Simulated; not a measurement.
# CCl2F2: one candidate structure, part 3 of 4

Aim: relax CCl2F2 from this start, structure listed in a database for this formula (P1, No. 1), and see where it ends.

DFT PBE, scalar-relativistic, plane waves, PAW. Earlier steps stand in the parts before.

### 4 Full relaxation

Contents of input.yaml:

```yaml
crystal:
  lattice:
    - [2.7090723589, -8.1844472868, 0.0]
    - [2.7090723589, 8.1844472868, 0.0]
    - [-2.6954914007, 0.0, 5.3718169346]
  atoms:
    - { symbol: C, position: [0.2474824469, 0.9961621241, 0.998710956] }
    - { symbol: C, position: [0.9961621241, 0.2474824469, 0.498710956] }
    - { symbol: Cl, position: [0.2272367852, 0.9062168753, 0.2522993016] }
    - { symbol: Cl, position: [0.9021598603, 0.7224610028, 0.7499900042] }
    - { symbol: Cl, position: [0.7224610028, 0.9021598603, 0.2499900042] }
    - { symbol: Cl, position: [0.9062168753, 0.2272367852, 0.7522993016] }
    - { symbol: F, position: [0.3750070947, 0.2449353962, 0.0769261155] }
    - { symbol: F, position: [0.411830079, 0.0376608621, 0.9166115862] }
    - { symbol: F, position: [0.0376608621, 0.411830079, 0.4166115862] }
    - { symbol: F, position: [0.2449353962, 0.3750070947, 0.5769261155] }
basis:
  ecutwfc: 420
kpoints:
  mp_grid: { grid: [6, 6, 4] }
hamiltonian:
  xc: pbe
scf:
  occupations: { method: gaussian, width: 0.02 }
output:
  forces: true
  stress: true
  eigenvalues: true
relax:
  adjacent_minimum: "off"
  f_tol: 0.01
  max_steps: 80
  cell: { stress_tol: 0.05 }
```

Launch:

```sh
$ dft run input.yaml --threads 1 --pin off --max-ram 2560MiB --backend cpu --events-out ev --progress --plain --runs-dir out
```

Standard output:

```text
Warning: RAYON_NUM_THREADS=1 ignored (pool sized by the plan → 1); use --threads N
Engine: dft, aarch64-unknown-linux-gnu
Pseudopotentials: kind: paw
Pseudopotential: C, paw, valence charge 4, recommended cutoff 420 eV (normal), C.paw
Pseudopotential: Cl, paw, valence charge 7, recommended cutoff 420 eV (normal), Cl.paw
Pseudopotential: F, paw, valence charge 7, recommended cutoff 420 eV (normal), F.paw
Functional definition: PBE
  parameter kappa = 0.804
  parameter beta = 0.06672455060314922
  exchange = pbe_x(kappa = kappa, mu = beta*pi^2/3)
  correlation = pbe_c(beta = beta)
Crystal: 10 atoms, lattice volume = 238.211 Å³
Basis set: ecut = 420 eV, 4639 PW (Γ), exchange–correlation on 120×120×90 points (8 copies of the dense FFT grid, shifted against one another)
Bands: 42, of which v1, the nominal top of the filled ones, is band 32 counted from 1 (31 counted from 0)
Symmetry: 2 space group operations
Space group: Cc (ITA 9), of the structure as read, at distance tolerance 6.2e-5 Å
k-points: 47 of 144 (time reversal used)
Non-local potential: C, projectors of the file, l = 0: 2, l = 1: 2, l = 2: 1
Non-local potential: Cl, projectors of the file, l = 0: 2, l = 1: 2, l = 2: 2
Non-local potential: F, projectors of the file, l = 0: 2, l = 1: 2, l = 2: 1
PAW form: soft (Blöchl's): semilocal exchange-correlation on the pseudo side does not see the compensation charge
PAW one-centre angular grid: C, 110 points (default); XC on 64 Gauss nodes
PAW one-centre angular grid: Cl, 110 points (default); XC on 64 Gauss nodes
PAW one-centre angular grid: F, 110 points (default); XC on 64 Gauss nodes
Initial density: superposition of atomic densities (neutral atoms: chi_scale 0, normalization atom), corrected by the library's trained network
Initial wavefunctions: pseudopotential atomic-orbital guess
Functional: x = pbe(κ = 0.804, μ = 0.2195149727645171), c = pbe(β = 0.06672455060314922)
SCF iter   1: F=—  HF=-8052.198939 eV  |F-HF|=—  |Δ(HF+E_count)|=         —  Δρ=2.69e-3  dr2=1.87e-2  ethr=1.77e-3  ⟨swp⟩=6.7  Hψ=8750  notcnv=0
preconditioner: auto → Resta (q_TF=auto, 2.192 Å⁻¹)  ε∞=2.9  [insulator: Δε(μ)=5.635 eV  Ē_g=13.053 eV  σ=0.020 eV  W_gap=1.00  n_scr=38 (ndim 8)  ℏωp=18.0 eV  f_vac=0.305  D(μ)=0.00/eV (n_scr^D=0)  ε∞_Penn≈2.9]
SCF iter   2: F=—  HF=-8052.196213 eV  |F-HF|=—  |Δ(HF+E_count)|=   2.73e-3  Δρ=1.36e-3  dr2=3.01e-3  ethr=2.93e-5  ⟨swp⟩=2.1  Hψ=4028  notcnv=0  defer=269
SCF iter   3: F=—  HF=-8052.196144 eV  |F-HF|=—  |Δ(HF+E_count)|=   6.93e-5  Δρ=4.69e-4  dr2=5.63e-4  ethr=4.70e-6  ⟨swp⟩=2.4  Hψ=2908  notcnv=0  defer=269
SCF iter   4: F=—  HF=-8052.196146 eV  |F-HF|=—  |Δ(HF+E_count)|=   2.47e-6  Δρ=1.11e-4  dr2=4.78e-5  ethr=8.79e-7  ⟨swp⟩=3.0  Hψ=3280  notcnv=0  defer=269
SCF iter   5: F=—  HF=-8052.196241 eV  |F-HF|=—  |Δ(HF+E_count)|=   9.45e-5  Δρ=3.32e-5  dr2=2.53e-6  ethr=7.48e-8  ⟨swp⟩=3.0  Hψ=3204  notcnv=0  defer=269
SCF iter   6: F=—  HF=-8052.196242 eV  |F-HF|=—  |Δ(HF+E_count)|=   9.56e-7  Δρ=2.78e-5  dr2=1.17e-6  ethr=3.95e-9  ⟨swp⟩=2.0  Hψ=3038  notcnv=0  defer=269
SCF iter   7: F=-8052.196241 eV  HF=-8052.196241 eV  |F-HF|=1.90e-8  |Δ(HF+E_count)|=   2.23e-7  Δρ=6.62e-6  dr2=8.08e-8  ethr=1.56e-10  ⟨swp⟩=10.0  Hψ=10769  notcnv=0
SCF 1 converged in 7 iterations: F = -8052.196241 eV  dr2 = 8.08e-8
relax step   1: F+E_penalty+E_count = -8052.19624132 eV  Δ(F+E_penalty+E_count) = +0.000e0 eV  max|allowed force component| = 1.728e-2 eV/Å  Δτ_max = 0.0000 Å  P = +0.211 GPa  Ω = 238.211 Å³  (7 SCF iters, dr2 threshold 1.00e-7 eV, accepted)
Crystal: 10 atoms, lattice volume = 243.968 Å³
Basis set: ecut = 420 eV, 4773 PW (Γ), exchange–correlation on 120×120×90 points (8 copies of the dense FFT grid, shifted against one another)
Initial density: handed on by an earlier stage of this run
Initial wavefunctions: those handed on with the density
iter 1 solved again at ethr=1.44e-5 eV; its pass at ethr=3.10e-3 eV (dr2=9.20e-3 eV) is discarded
SCF iter   1: F=—  HF=-8052.193333 eV  |F-HF|=—  |Δ(HF+E_count)|=         —  Δρ=4.14e-3  dr2=9.39e-3  ethr=1.44e-5  ⟨swp⟩=3.0  Hψ=8766  notcnv=0
preconditioner: auto → Resta (q_TF=auto, 2.183 Å⁻¹)  ε∞=2.9  [insulator: Δε(μ)=5.603 eV  Ē_g=13.037 eV  σ=0.020 eV  W_gap=1.00  n_scr=38 (ndim 8)  ℏωp=17.8 eV  f_vac=0.328  D(μ)=0.00/eV (n_scr^D=0)  ε∞_Penn≈2.9]
SCF iter   2: F=—  HF=-8052.192337 eV  |F-HF|=—  |Δ(HF+E_count)|=   9.95e-4  Δρ=1.93e-3  dr2=1.73e-3  ethr=1.44e-5  ⟨swp⟩=3.1  Hψ=3817  notcnv=0
SCF iter   3: F=—  HF=-8052.192471 eV  |F-HF|=—  |Δ(HF+E_count)|=   1.33e-4  Δρ=5.29e-4  dr2=2.76e-4  ethr=2.70e-6  ⟨swp⟩=3.0  Hψ=3566  notcnv=0
SCF iter   4: F=—  HF=-8052.192446 eV  |F-HF|=—  |Δ(HF+E_count)|=   2.44e-5  Δρ=1.04e-4  dr2=2.41e-5  ethr=4.31e-7  ⟨swp⟩=2.0  Hψ=2757  notcnv=0
SCF iter   5: F=—  HF=-8052.192517 eV  |F-HF|=—  |Δ(HF+E_count)|=   7.04e-5  Δρ=4.19e-5  dr2=4.35e-6  ethr=3.76e-8  ⟨swp⟩=2.9  Hψ=3965  notcnv=0
SCF iter   6: F=—  HF=-8052.192517 eV  |F-HF|=—  |Δ(HF+E_count)|=   3.70e-7  Δρ=1.19e-5  dr2=3.64e-7  ethr=6.79e-9  ⟨swp⟩=3.0  Hψ=3219  notcnv=0
SCF iter   7: F=-8052.192517 eV  HF=-8052.192517 eV  |F-HF|=2.52e-8  |Δ(HF+E_count)|=   1.81e-7  Δρ=5.79e-6  dr2=5.40e-8  ethr=1.97e-10  ⟨swp⟩=6.1  Hψ=8406  notcnv=0
SCF 2 converged in 7 iterations: F = -8052.192517 eV  dr2 = 5.40e-8
relax step   2: F+E_penalty+E_count = -8052.19251706 eV  Δ(F+E_penalty+E_count) = +3.724e-3 eV  max|allowed force component| = 1.222e-2 eV/Å  Δτ_max = 0.0186 Å  P = +0.092 GPa  Ω = 243.968 Å³  energy of the carried Pulay correction = -8.892e-3 eV  (7 SCF iters, dr2 threshold 1.26e-7 eV, accepted)
Crystal: 10 atoms, lattice volume = 246.259 Å³
Basis set: ecut = 420 eV, 4833 PW (Γ), exchange–correlation on 120×120×90 points (8 copies of the dense FFT grid, shifted against one another)
iter 1 solved again at ethr=2.98e-6 eV; its pass at ethr=3.10e-3 eV (dr2=1.91e-3 eV) is discarded
SCF iter   1: F=—  HF=-8052.189705 eV  |F-HF|=—  |Δ(HF+E_count)|=         —  Δρ=2.01e-3  dr2=1.86e-3  ethr=2.98e-6  ⟨swp⟩=3.0  Hψ=8746  notcnv=0
preconditioner: auto → Resta (q_TF=auto, 2.179 Å⁻¹)  ε∞=2.9  [insulator: Δε(μ)=5.596 eV  Ē_g=13.015 eV  σ=0.020 eV  W_gap=1.00  n_scr=38 (ndim 8)  ℏωp=17.7 eV  f_vac=0.332  D(μ)=0.00/eV (n_scr^D=0)  ε∞_Penn≈2.9]
SCF iter   2: F=—  HF=-8052.189625 eV  |F-HF|=—  |Δ(HF+E_count)|=   7.97e-5  Δρ=9.78e-4  dr2=4.24e-4  ethr=2.90e-6  ⟨swp⟩=2.0  Hψ=3251  notcnv=0
SCF iter   3: F=—  HF=-8052.189684 eV  |F-HF|=—  |Δ(HF+E_count)|=   5.86e-5  Δρ=2.36e-4  dr2=7.62e-5  ethr=6.63e-7  ⟨swp⟩=3.0  Hψ=4136  notcnv=0
SCF iter   4: F=—  HF=-8052.189635 eV  |F-HF|=—  |Δ(HF+E_count)|=   4.90e-5  Δρ=4.58e-5  dr2=3.36e-6  ethr=1.19e-7  ⟨swp⟩=2.0  Hψ=2952  notcnv=0
SCF iter   5: F=—  HF=-8052.189714 eV  |F-HF|=—  |Δ(HF+E_count)|=   7.89e-5  Δρ=8.21e-6  dr2=2.04e-7  ethr=5.25e-9  ⟨swp⟩=3.0  Hψ=3635  notcnv=0
SCF iter   6: F=—  HF=-8052.189714 eV  |F-HF|=—  |Δ(HF+E_count)|=   9.38e-8  Δρ=6.41e-6  dr2=7.51e-8  ethr=4.90e-11  ⟨swp⟩=7.1  Hψ=9018  notcnv=0
SCF iter   7: F=-8052.189714 eV  HF=-8052.189714 eV  |F-HF|=2.84e-9  |Δ(HF+E_count)|=   8.05e-9  Δρ=2.01e-6  dr2=7.37e-9  ethr=4.90e-11  ⟨swp⟩=4.4  Hψ=6794  notcnv=0
SCF 3 converged in 7 iterations: F = -8052.189714 eV  dr2 = 7.37e-9
relax step   3: F+E_penalty+E_count = -8052.18971374 eV  Δ(F+E_penalty+E_count) = +2.803e-3 eV  max|allowed force component| = 3.557e-2 eV/Å  Δτ_max = 0.0102 Å  P = -0.055 GPa  Ω = 246.259 Å³  energy of the carried Pulay correction = -1.237e-2 eV  (7 SCF iters, dr2 threshold 3.14e-8 eV, accepted)
[... from here on, the SCF cycles and remarks between the steps are left out ...]
relax step   4: F+E_penalty+E_count = -8052.18886801 eV  Δ(F+E_penalty+E_count) = +8.457e-4 eV  max|allowed force component| = 3.076e-3 eV/Å  Δτ_max = 0.0062 Å  P = +0.005 GPa  Ω = 246.987 Å³  energy of the carried Pulay correction = -1.347e-2 eV  (6 SCF iters, dr2 threshold 7.91e-8 eV, accepted)
relax step   5: F+E_penalty+E_count = -8052.20537247 eV  Δ(F+E_penalty+E_count) = -1.650e-2 eV  max|allowed force component| = 3.849e-3 eV/Å  Δτ_max = 0.0000 Å  P = +0.126 GPa  Ω = 246.987 Å³  stress off target by 1.56e-1 GPa  SCF on the basis re-selected at this cell (its energy is not comparable with the rows above)  (6 SCF iters)
relax step   6: F+E_penalty+E_count = -8052.20103065 eV  Δ(F+E_penalty+E_count) = +4.342e-3 eV  max|allowed force component| = 6.121e-3 eV/Å  Δτ_max = 0.0124 Å  P = +0.063 GPa  Ω = 251.363 Å³  energy of the carried Pulay correction = -6.998e-3 eV  (7 SCF iters, dr2 threshold 6.10e-8 eV, accepted)
relax step   7: F+E_penalty+E_count = -8052.19355003 eV  Δ(F+E_penalty+E_count) = +7.481e-3 eV  max|allowed force component| = 4.040e-3 eV/Å  Δτ_max = 0.0129 Å  P = +0.010 GPa  Ω = 256.226 Å³  energy of the carried Pulay correction = -1.545e-2 eV  (7 SCF iters, dr2 threshold 1.23e-8 eV, accepted)
relax step   8: F+E_penalty+E_count = -8052.21053654 eV  Δ(F+E_penalty+E_count) = -1.699e-2 eV  max|allowed force component| = 3.522e-3 eV/Å  Δτ_max = 0.0000 Å  P = +0.069 GPa  Ω = 256.226 Å³  stress off target by 8.38e-2 GPa  SCF on the basis re-selected at this cell (its energy is not comparable with the rows above)  (6 SCF iters)
relax step   9: F+E_penalty+E_count = -8052.20484570 eV  Δ(F+E_penalty+E_count) = +5.691e-3 eV  max|allowed force component| = 4.241e-3 eV/Å  Δτ_max = 0.0113 Å  P = +0.032 GPa  Ω = 260.620 Å³  energy of the carried Pulay correction = -6.818e-3 eV  (7 SCF iters, dr2 threshold 1.76e-8 eV, accepted)
relax step  10: F+E_penalty+E_count = -8052.19963966 eV  Δ(F+E_penalty+E_count) = +5.206e-3 eV  max|allowed force component| = 3.072e-3 eV/Å  Δτ_max = 0.0076 Å  P = +0.007 GPa  Ω = 263.732 Å³  energy of the carried Pulay correction = -1.226e-2 eV  (10 SCF iters, accepted)
iter 1 solved again at ethr=1.13e-6 eV; its pass at ethr=3.10e-3 eV (dr2=7.26e-4 eV) is discarded
SCF iter   1: F=—  HF=-8052.209679 eV  |F-HF|=—  |Δ(HF+E_count)|=         —  Δρ=2.16e-4  dr2=1.50e-5  ethr=1.13e-6  ⟨swp⟩=3.0  Hψ=14486  notcnv=0
preconditioner: auto → Resta (q_TF=auto, 2.155 Å⁻¹)  ε∞=2.7  [insulator: Δε(μ)=5.632 eV  Ē_g=12.956 eV  σ=0.020 eV  W_gap=1.00  n_scr=38 (ndim 8)  ℏωp=17.1 eV  f_vac=0.371  D(μ)=0.00/eV (n_scr^D=0)  ε∞_Penn≈2.7]
SCF iter   2: F=—  HF=-8052.211683 eV  |F-HF|=—  |Δ(HF+E_count)|=   2.00e-3  Δρ=9.62e-5  dr2=3.54e-6  ethr=2.34e-8  ⟨swp⟩=2.0  Hψ=3907  notcnv=0
SCF iter   3: F=—  HF=-8052.212295 eV  |F-HF|=—  |Δ(HF+E_count)|=   6.12e-4  Δρ=3.81e-5  dr2=4.03e-7  ethr=5.53e-9  ⟨swp⟩=2.0  Hψ=3102  notcnv=0
SCF iter   4: F=—  HF=-8052.212400 eV  |F-HF|=—  |Δ(HF+E_count)|=   1.05e-4  Δρ=2.84e-6  dr2=1.49e-8  ethr=6.29e-10  ⟨swp⟩=2.0  Hψ=3478  notcnv=0
SCF iter   5: F=—  HF=-8052.212400 eV  |F-HF|=—  |Δ(HF+E_count)|=   9.57e-8  Δρ=6.52e-7  dr2=6.12e-10  ethr=2.33e-11  ⟨swp⟩=2.0  Hψ=3051  notcnv=0
SCF iter   6: F=-8052.212400 eV  HF=-8052.212400 eV  |F-HF|=2.58e-10  |Δ(HF+E_count)|=   1.05e-9  Δρ=1.75e-7  dr2=3.77e-11  ethr=1.00e-12  ⟨swp⟩=5.0  Hψ=7019  notcnv=0
SCF 11 converged in 6 iterations: F = -8052.212400 eV  dr2 = 3.77e-11
relax step  11: F+E_penalty+E_count = -8052.21239979 eV  Δ(F+E_penalty+E_count) = -1.276e-2 eV  max|allowed force component| = 2.576e-3 eV/Å  Δτ_max = 0.0000 Å  P = +0.024 GPa  Ω = 263.732 Å³  stress off target by 3.02e-2 GPa  SCF on the basis re-selected at this cell (its energy is not comparable with the rows above)  (6 SCF iters)
basis re-selected at this cell: Δ(F+E_penalty+E_count) = -1.276e-2 eV, ΔP = +0.017 GPa vs the last step (what re-selecting the basis moved, of the pressure what is left beyond the Pulay correction that the steps carried, after the strain that the cell walked since its last selection, with what the two solves' SCF thresholds leave and, on support functions, any second-order correction that the steps lacked; it is no measure of the basis error at this ecutwfc). This SCF's stress stands 3.02e-2 GPa from its target on what of the cell is left free (relax.cell.stress_tol is 5.00e-2 GPa) and its largest allowed force component is 2.58e-3 eV/Å (relax.f_tol is 1.00e-2 eV/Å): within both
SCF converged after 6 iterations
Free energy (F): -8052.212400 eV
Harris-Foulkes:  -8052.212400 eV  (|F-HF|=2.58e-10)
Internal energy: -8052.212400 eV  (E = F + TS)
E sigma→0 (E₀):  -8052.212400 eV
Fermi energy:    0.409199 eV
--- Per-component energies (eV) ---
  E_band       = -636.550934
  E_kinetic    = 1636.471439
  E_local      = -5952.990108  (includes V_loc(G=0)·N_el)
  E_nonlocal   = 458.872073
  E_hartree    = 2244.167200
  E_xc         = -835.280287
  E_vxc        = -1005.065893  (∫ρ·V_xc dr)
  E_paw        = -3635.300600  (= ΣΔE_a)
  E_vpaw       = -262.181452  (= ΣTr[D̂ρ^β])
  E_aug_tail   = 0.008536  (compensation charges beyond the density's cutoff)
  E_ewald      = -1968.160653
  E_smearing   = -0.000000  (= −TS)
  E_closure    = 0.000000  (closes the sum)
  Σ components = -8052.212400   (vs F -8052.212400, Δ=0.00e0)
--- Forces (eV/Å), atoms counted from 1 ---
  atom   1  C     -0.00257666     0.00026853    -0.00045976
  atom   2  C     -0.00257666    -0.00026853    -0.00045976
  atom   3  Cl    -0.00083638    -0.00065113     0.00123612
  atom   4  Cl    -0.00076231     0.00054262    -0.00072095
  atom   5  Cl    -0.00076231    -0.00054262    -0.00072095
  atom   6  Cl    -0.00083638     0.00065113     0.00123612
  atom   7  F      0.00207399     0.00229359     0.00082040
  atom   8  F      0.00209824    -0.00246514    -0.00087600
  atom   9  F      0.00209824     0.00246514    -0.00087600
  atom  10  F      0.00207399    -0.00229359     0.00082040
  max |Σ_I F_I| component: 6.22e-6 eV/Å
--- Stress (GPa, compression-positive) ---
        0.017957       0.000000      -0.001805
        0.000000       0.023811       0.000000
       -0.001805       0.000000       0.029962
  P = ⅓ Tr σ = 0.0239 GPa (0.239 kbar)
--- Band table (eV; the first three rows and the last of 47) ---
  k-point 0: bands = ["-27.6485", "-27.6438", "-25.9639", "-25.9584", "-17.5061", "-17.4980", "-16.1375", "-16.1342", "-11.8664", "-11.7501", "-9.5911", "-9.5836", "-8.7335", "-8.6721", "-8.5337", "-8.5253", "-5.9601", "-5.8588", "-5.7916", "-5.7636", "-5.3349", "-5.2507", "-4.3253", "-4.3080", "-3.5221", "-3.3989", "-3.3186", "-2.9760", "-2.8240", "-2.7427", "-2.5419", "-2.4695", "3.2819", "3.4811", "4.4127", "4.5314", "4.5687", "5.8195", "6.4558", "6.5878", "7.0442", "7.2386"]
  k-point 1: bands = ["-27.6476", "-27.6444", "-25.9631", "-25.9592", "-17.4995", "-17.4938", "-16.1548", "-16.1525", "-11.8278", "-11.7452", "-9.5897", "-9.5845", "-8.7115", "-8.6681", "-8.5059", "-8.5001", "-5.9303", "-5.8693", "-5.8049", "-5.7722", "-5.3147", "-5.2595", "-4.4069", "-4.3968", "-3.5660", "-3.5229", "-3.2665", "-3.1171", "-2.7346", "-2.7188", "-2.4727", "-2.4471", "3.3592", "3.3623", "4.4509", "4.6526", "5.0835", "5.6947", "6.4185", "6.7730", "6.8394", "7.0119"]
  k-point 2: bands = ["-27.6459", "-27.6459", "-25.9611", "-25.9611", "-17.4912", "-17.4912", "-16.1714", "-16.1714", "-11.7650", "-11.7650", "-9.5867", "-9.5867", "-8.6760", "-8.6760", "-8.4762", "-8.4762", "-5.8980", "-5.8980", "-5.7849", "-5.7849", "-5.2839", "-5.2839", "-4.4936", "-4.4936", "-3.6068", "-3.6068", "-3.2330", "-3.2330", "-2.6910", "-2.6910", "-2.4128", "-2.4128", "3.3017", "3.3017", "4.8083", "4.8083", "5.6832", "5.6832", "6.1762", "6.1762", "6.8420", "6.8420"]
  k-point 46: bands = ["-27.6459", "-27.6459", "-25.9612", "-25.9612", "-17.4912", "-17.4912", "-16.1714", "-16.1714", "-11.7655", "-11.7655", "-9.5862", "-9.5862", "-8.6765", "-8.6765", "-8.4756", "-8.4756", "-5.8912", "-5.8912", "-5.7847", "-5.7847", "-5.2957", "-5.2957", "-4.4909", "-4.4909", "-3.5906", "-3.5906", "-3.2392", "-3.2392", "-2.7112", "-2.7112", "-2.4071", "-2.4071", "3.2924", "3.2924", "4.8362", "4.8362", "5.9612", "5.9612", "6.0706", "6.0706", "6.8353", "6.8353"]
--- Relaxed structure (8 steps of the walk, 8 accepted, 3 SCFs on fresh bases) ---
  F+E_penalty+E_count = -8052.21239979 eV   max|allowed force component| = 2.576e-3 eV/Å   (the final SCF, on the basis selected at the relaxed cell)
  cell:  # Å, volume = 263.7319 Å³
    - [2.7907703501186627, -8.522395171222993, -0.0013083138097136873]
    - [2.7907703501186627, 8.522395171222993, -0.0013083138097136873]
    - [-2.7793740826507443, 0.0, 5.545605280121038]
  atoms:
    - { symbol: C, position: [0.2465191594757951, 0.9966941135518732, 0.9989064233295643] }
    - { symbol: C, position: [0.9966941135518733, 0.24651915947579522, 0.49890642332956453] }
    - { symbol: Cl, position: [0.2243167415939517, 0.9043022043253379, 0.24114234684449204] }
    - { symbol: Cl, position: [0.912333775845351, 0.7321746157082204, 0.7567714948735249] }
    - { symbol: Cl, position: [0.7321746157082203, 0.9123337758453509, 0.25677149487352474] }
    - { symbol: Cl, position: [0.9043022043253379, 0.22431674159395162, 0.7411423468444919] }
    - { symbol: F, position: [0.369625436593673, 0.23658538982370497, 0.07866532931411162] }
    - { symbol: F, position: [0.4073963968545885, 0.04120469282750494, 0.9190523691383072] }
    - { symbol: F, position: [0.04120469282750508, 0.4073963968545886, 0.4190523691383072] }
    - { symbol: F, position: [0.23658538982370497, 0.369625436593673, 0.5786653293141115] }
```

It took 7 min on 1 thread of Arm Neoverse V2, shared host; peak memory 0.74 GiB.

Step by step:

```csv
step,energy from step 1 (eV/cell),largest force component (eV/Å),pressure (GPa),volume (Å³)
1,0.0000,0.0173,0.21,238.21
2,0.0037,0.0122,0.09,243.97
3,0.0065,0.0356,-0.06,246.26
4,0.0074,0.0031,0.00,246.99
5,-0.0091,0.0038,0.13,246.99
6,-0.0048,0.0061,0.06,251.36
7,0.0027,0.0040,0.01,256.23
8,-0.0143,0.0035,0.07,256.23
9,-0.0086,0.0042,0.03,260.62
10,-0.0034,0.0031,0.01,263.73
11,-0.0162,0.0026,0.02,263.73
```

Step 1 is the start. Steps 5, 8, 11 each repeat the geometry before them on a plane-wave basis chosen anew, so the energy can jump there without any move. The walk judges its steps with a correction for the finite basis (Pulay term) that this column leaves out, so accepted steps can climb here and lower ones be refused.

Lengths and angles in the start's conventional setting:

|  | before | after | change |
| --- | --- | --- | --- |
| a (Å) | 5.418 | 5.582 | +3.0 % |
| b (Å) | 16.369 | 17.045 | +4.1 % |
| c (Å) | 6.010 | 6.203 | +3.2 % |
| volume (Å³/atom) | 23.82 | 26.37 | +10.7 % |
| shortest distance (Å) | 1.346 | 1.346 | 0.0 % |
| space group (0.01 Å) | Cc | Cc | same |

The end holds layers, chains or molecules that no bond joins, and this functional has no dispersion term, so the space between them comes out too large.

Forces and stress were held to the start's 2 operations: a distortion of lower symmetry was not tested.

(Part 3 of 4 ends here.)
